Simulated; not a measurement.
# CH₃NSn: single points with varied inputs, part 2 of 2

Gaussian basis; the settings change from run to run.

### 7 MP2/def2-SVP

This run has a grid of angular degree 47, correlated electrons set to all, the search for lower states set to full.

Contents of in.yaml:

```yaml
crystal:
  periodic: [false, false, false]
  atoms:
    - {symbol: C, position_ang: [-0.129076, -1.564608, 0.090631]}
    - {symbol: N, position_ang: [-1.054896, -0.896813, -0.065707]}
    - {symbol: Sn, position_ang: [0.866499, 1.136157, 0.007666]}
    - {symbol: H, position_ang: [0.675597, -2.256356, 0.234715]}
    - {symbol: H, position_ang: [-0.011062, 1.665761, -1.424956]}
    - {symbol: H, position_ang: [-0.304960, 1.851958, 1.111450]}
basis:
  gaussian: {orbitals: def2-SVP, final_grid: {core_spheres: 20, valence_spheres: 16, degree: 47}}
hamiltonian: {xc: {name: HF}}
correlation: {method: mp2, electrons: all}
scf: {lower_state_search: full}
output: {forces: true}
```

The run is started by

```bash
$ dft run in.yaml --threads 2 --pin off --events-out ev --progress --plain --max-ram 4352MiB
```

Output:

```text
Functional definition: HF
  name "HF"
  cite "Fock, Z. Phys. 61, 126 (1930) doi:10.1007/BF01340294"
  parent pbe
  exchange = exact_x
  correlation = 0
783 factors; integrals over basis functions are off by at most 1.2e-3 eV
mean field evaluation 1: about -8359.1403 eV, gradient 2.6e1 eV
mean field evaluation 2: about -8359.1488 eV, gradient 2.6e1 eV
mean field evaluation 4: about -8361.1012 eV, gradient 2.7e0 eV
mean field evaluation 8: about -8361.1396 eV, gradient 1.6e-4 eV
mean field -8361.13956420 eV, -307.2662116003 hartree, gradient 3.9e-6 eV, S^2 0.000000; 0 other end points of the search recorded, 0 dependent functions left out
reference -8361.13956420 eV, -307.2662116003 hartree; 19, 19 occupied and 50, 50 virtual orbitals, 783 factors
second order -11.29528138 eV of doubles, -0.00000000 eV of singles
the calculation of the forces begins
Total energy: -8372.43484557 eV, -307.6813055347 hartree
Atom 0 at    -0.129076    -1.564608     0.090631 Å, force     2.097477    -1.798217     0.375213 eV/Å
Atom 1 at    -1.054896    -0.896813    -0.065707 Å, force    -2.383971     1.752963    -0.405061 eV/Å
Atom 2 at     0.866499     1.136157     0.007666 Å, force    -0.069968     0.316881    -0.031307 eV/Å
Atom 3 at     0.675597    -2.256356     0.234715 Å, force     0.213879    -0.186486     0.038447 eV/Å
Atom 4 at    -0.011062     1.665761    -1.424956 Å, force     0.062369    -0.036925     0.088110 eV/Å
Atom 5 at    -0.304960     1.851958     1.111450 Å, force     0.080213    -0.048215    -0.065402 eV/Å
Dipole moment:     0.362729    -0.605552     0.086508 e Å
```

Wall time 1.1 s (2 threads of Arm Neoverse V1, shared host).

Largest force 2.987 eV/Å, dipole 3.42 D.

### 8 r2SCANh/ANO-RCC-VTZP

Options: unrestricted orbitals, a point charge of -1.00 e beside it.

in.yaml: that of step 7 with these lines changed.

```diff
@@ -10,6 +10,5 @@
 basis:
-  gaussian: {orbitals: def2-SVP, final_grid: {core_spheres: 20, valence_spheres: 16, degree: 47}}
-hamiltonian: {xc: {name: HF}}
-correlation: {method: mp2, electrons: all}
-scf: {lower_state_search: full}
+  gaussian: {orbitals: ANO-RCC-VTZP, point_charges: [{charge: -1.00, position_ang: [4.817, -0.696, -0.968]}]}
+magnetization: {spin_polarized: true, initial_magnetization: 0}
+hamiltonian: {xc: {name: r2SCANh}}
 output: {forces: true}
```

Same command.

Output:

```text
Functional definition: r2SCANh
  name "r2SCANh"
  cite "Bursch, Neugebauer, Ehlert & Grimme, J. Chem. Phys. 156, 134105 (2022) doi:10.1063/5.0086040"
  cite "Furness, Kaplan, Ning, Perdew & Sun, J. Phys. Chem. Lett. 11, 8208 (2020) doi:10.1021/acs.jpclett.0c02405"
  cite "Furness, Kaplan, Ning, Perdew & Sun, J. Phys. Chem. Lett. 11, 9248 (2020) doi:10.1021/acs.jpclett.0c03077"
  parent r2scan
  parameter a = 0.1
  parameter k0 = 0.174
  parameter k1 = 0.065
  parameter a1 = 4.9479
  exchange = (1 - a)*r2scan_x(k0 = k0, k1 = k1, a1 = a1) + a*exact_x
  correlation = r2scan_c
1297 factors; their error is unknown
mean field evaluation 1: about -170640.8121 eV, gradient 3.4e1 eV
mean field evaluation 2: about -170627.7161 eV, gradient 6.1e1 eV
mean field evaluation 4: about -170645.6922 eV, gradient 3.7e0 eV
mean field evaluation 8: about -170645.7574 eV, gradient 1.3e-1 eV
mean field evaluation 16: about -170645.8058 eV, gradient 2.2e-4 eV
mean field -170645.80578974 eV, -6271.1176948914 hartree, gradient 3.5e-5 eV, S^2 0.000000; 1 other end points of the search recorded, 0 dependent functions left out
the calculation of the forces begins
reference -170645.80581474 eV, -6271.1176958101 hartree; 33, 33 occupied and 137, 137 virtual orbitals, 1297 factors
Total energy: -170645.80581474 eV, -6271.1176958101 hartree
Relativity: scalar
Atom 0 at    -0.129076    -1.564608     0.090631 Å, force     0.181277     0.047320     0.018345 eV/Å
Atom 1 at    -1.054896    -0.896813    -0.065707 Å, force    -0.183598    -0.069101    -0.003062 eV/Å
Atom 2 at     0.866499     1.136157     0.007666 Å, force     0.457949    -0.272675    -0.006747 eV/Å
Atom 3 at     0.675597    -2.256356     0.234715 Å, force     0.061667     0.112854    -0.060652 eV/Å
Atom 4 at    -0.011062     1.665761    -1.424956 Å, force    -0.134631     0.075555    -0.060699 eV/Å
Atom 5 at    -0.304960     1.851958     1.111450 Å, force    -0.291548     0.166997     0.096772 eV/Å
Dipole moment:     0.783314    -0.721776     0.020024 e Å
```

Wall time 23 s (2 threads of Arm Neoverse V1, shared host); peak memory 0.71 GiB.

Largest force 0.533 eV/Å, dipole 5.12 D, ⟨S²⟩ 0.000.

### 9 RPBE/def2-mTZVP

Options: finite nuclei, the search for lower states set to full.

in.yaml: that of step 8 with these lines changed.

```diff
@@ -10,5 +10,5 @@
 basis:
-  gaussian: {orbitals: ANO-RCC-VTZP, point_charges: [{charge: -1.00, position_ang: [4.817, -0.696, -0.968]}]}
-magnetization: {spin_polarized: true, initial_magnetization: 0}
-hamiltonian: {xc: {name: r2SCANh}}
+  gaussian: {orbitals: def2-mTZVP, nuclear_model: gaussian}
+hamiltonian: {xc: {name: RPBE}}
+scf: {lower_state_search: full}
 output: {forces: true}
```

The command is unchanged.

Output:

```text
Functional definition: RPBE
  name "RPBE"
  cite "Hammer, Hansen & Nørskov, Phys. Rev. B 59, 7413 (1999) doi:10.1103/PhysRevB.59.7413"
  cite "Perdew, Burke & Ernzerhof, Phys. Rev. Lett. 77, 3865 (1996) doi:10.1103/PhysRevLett.77.3865"
  parameter kappa = 0.804
  parameter beta = 0.06672455060314922
  exchange = rpbe_x(kappa = kappa, mu = beta*pi^2/3)
  correlation = pbe_c(beta = beta)
831 factors; their error is unknown
mean field evaluation 1: about -8402.2344 eV, gradient 4.9e1 eV
mean field evaluation 2: about -8377.0126 eV, gradient 1.1e2 eV
mean field evaluation 4: about -8407.6466 eV, gradient 1.1e1 eV
mean field evaluation 8: about -8407.9109 eV, gradient 2.4e-1 eV
mean field evaluation 16: about -8407.8938 eV, gradient 1.3e-4 eV
mean field -8407.89383265 eV, -308.9843992748 hartree, gradient 4.3e-5 eV, S^2 0.000000; 0 other end points of the search recorded, 0 dependent functions left out
the calculation of the forces begins
reference -8407.89387773 eV, -308.9844009314 hartree; 19, 19 occupied and 64, 64 virtual orbitals, 831 factors
Total energy: -8407.89387773 eV, -308.9844009314 hartree
Atom 0 at    -0.129076    -1.564608     0.090631 Å, force     1.730222    -1.178496     0.287132 eV/Å
Atom 1 at    -1.054896    -0.896813    -0.065707 Å, force    -1.995079     1.214841    -0.320467 eV/Å
Atom 2 at     0.866499     1.136157     0.007666 Å, force     0.506349    -0.105700     0.066495 eV/Å
Atom 3 at     0.675597    -2.256356     0.234715 Å, force     0.157303    -0.200342     0.032910 eV/Å
Atom 4 at    -0.011062     1.665761    -1.424956 Å, force    -0.171668     0.117272    -0.272584 eV/Å
Atom 5 at    -0.304960     1.851958     1.111450 Å, force    -0.227127     0.152425     0.206515 eV/Å
Dipole moment:     0.426844    -0.584871     0.092418 e Å
```

It took 1.1 s on 2 threads of Arm Neoverse V1, shared host.

Largest force 2.358 eV/Å, dipole 3.51 D.

### 10 PBE0-DH/def2-mTZVP


Contents of in.yaml:

```yaml
crystal:
  periodic: [false, false, false]
  atoms:
    - {symbol: C, position_ang: [-0.268316, -1.491978, 0.501305]}
    - {symbol: N, position_ang: [-0.954665, -1.103140, 0.259823]}
    - {symbol: Sn, position_ang: [0.699042, 1.233982, -0.055907]}
    - {symbol: H, position_ang: [0.746899, -1.878115, 0.066749]}
    - {symbol: H, position_ang: [0.007617, 1.881221, -1.416793]}
    - {symbol: H, position_ang: [-0.157499, 1.719625, 1.134954]}
basis:
  gaussian: {orbitals: def2-mTZVP}
hamiltonian: {xc: {name: PBE0-DH}}
```

Launched as before.

Output:

```text
Functional definition: PBE0-DH
  name "PBE0-DH"
  cite "Brémond & Adamo, J. Chem. Phys. 135, 024106 (2011) doi:10.1063/1.3604569"
  cite "Perdew, Burke & Ernzerhof, Phys. Rev. Lett. 77, 3865 (1996) doi:10.1103/PhysRevLett.77.3865"
  parameter a = 1/2
  parameter c = 1/8
  exchange = (1 - a)*pbe_x + a*exact_x
  correlation = (1 - c)*pbe_c + c*(mp2_os + mp2_ss)
867 factors; integrals over basis functions are off by at most 7.2e-4 eV
mean field evaluation 1: about -8375.6404 eV, gradient 6.0e1 eV
mean field evaluation 2: about -8375.7325 eV, gradient 6.0e1 eV
mean field evaluation 4: about -8382.3247 eV, gradient 6.7e0 eV
mean field evaluation 8: about -8382.4028 eV, gradient 1.7e-1 eV
mean field evaluation 16: about -8382.4030 eV, gradient 1.2e-4 eV
mean field -8382.40299971 eV, -308.0476284424 hartree, gradient 5.8e-6 eV, S^2 0.000000; 0 other end points of the search recorded, 0 dependent functions left out
6 core orbitals not correlated: weight in the atoms' cores, before any rotation towards them, 1.000 or more for the frozen orbitals, at most 0.000 for the correlated occupied ones
reference -8382.40302276 eV, -308.0476292894 hartree; 13, 13 occupied and 64, 64 virtual orbitals, 867 factors
second order -12.76808521 eV of doubles, -0.00000000 eV of singles
Total energy: -8383.99903341 eV, -308.1062815990 hartree
```

Run time: 1.8 s. Hardware: 2 threads of Arm Neoverse V1, shared host.

### 11 The runs in one table

```tsv
level	charge	multiplicity	geometry	functions	energy (eV)	time
LC-wPBE/x2c-TZVPPall	0	1	relaxed	164	-170636.727	15 s
LC-wPBE/ANO-RCC-VTZP	1	2	relaxed	170	-170624.911	16 s
wB97/STO-3G	0	1	relaxed	40	-164874.078	0.8 s
PBE-QIDH/STO-3G	0	1	relaxed	40	-164843.092	7.5 s
B3LYP/def2-SVP	0	1	relaxed	69	-8405.185	1.2 s
MP2/def2-SVP	0	1	relaxed	69	-8372.435	1.1 s
r2SCANh/ANO-RCC-VTZP	0	1	relaxed, point charge	170	-170645.806	23 s
RPBE/def2-mTZVP	0	1	relaxed	83	-8407.894	1.1 s
PBE0-DH/def2-mTZVP	0	1	shaken	83	-8383.999	1.8 s
```

### 12 What came out

What follows sums up all 2 parts.

```
                                         quantity                       value
                                             runs                           9
                                         quickest          wB97/STO-3G, 0.8 s
                                          slowest  r2SCANh/ANO-RCC-VTZP, 23 s
spread of total energies, same state and geometry                 162264.3 eV
                  dipole, same state and geometry              2.56 to 3.59 D
```

What this shows: r2SCANh/ANO-RCC-VTZP took 29 times as long as wB97/STO-3G. The jobs differ in tasks and options as well as level. Total energies at one charge and spin differ by 162264 eV between levels, so only differences within one level mean anything. At the PBE0-D4/def2-TZVP geometry and in the same state, runs without warnings or point charges leave forces up to 6.46 eV/Å (PBE-QIDH/STO-3G). At that geometry and state the dipole changes by 40 % between the lowest and highest value.
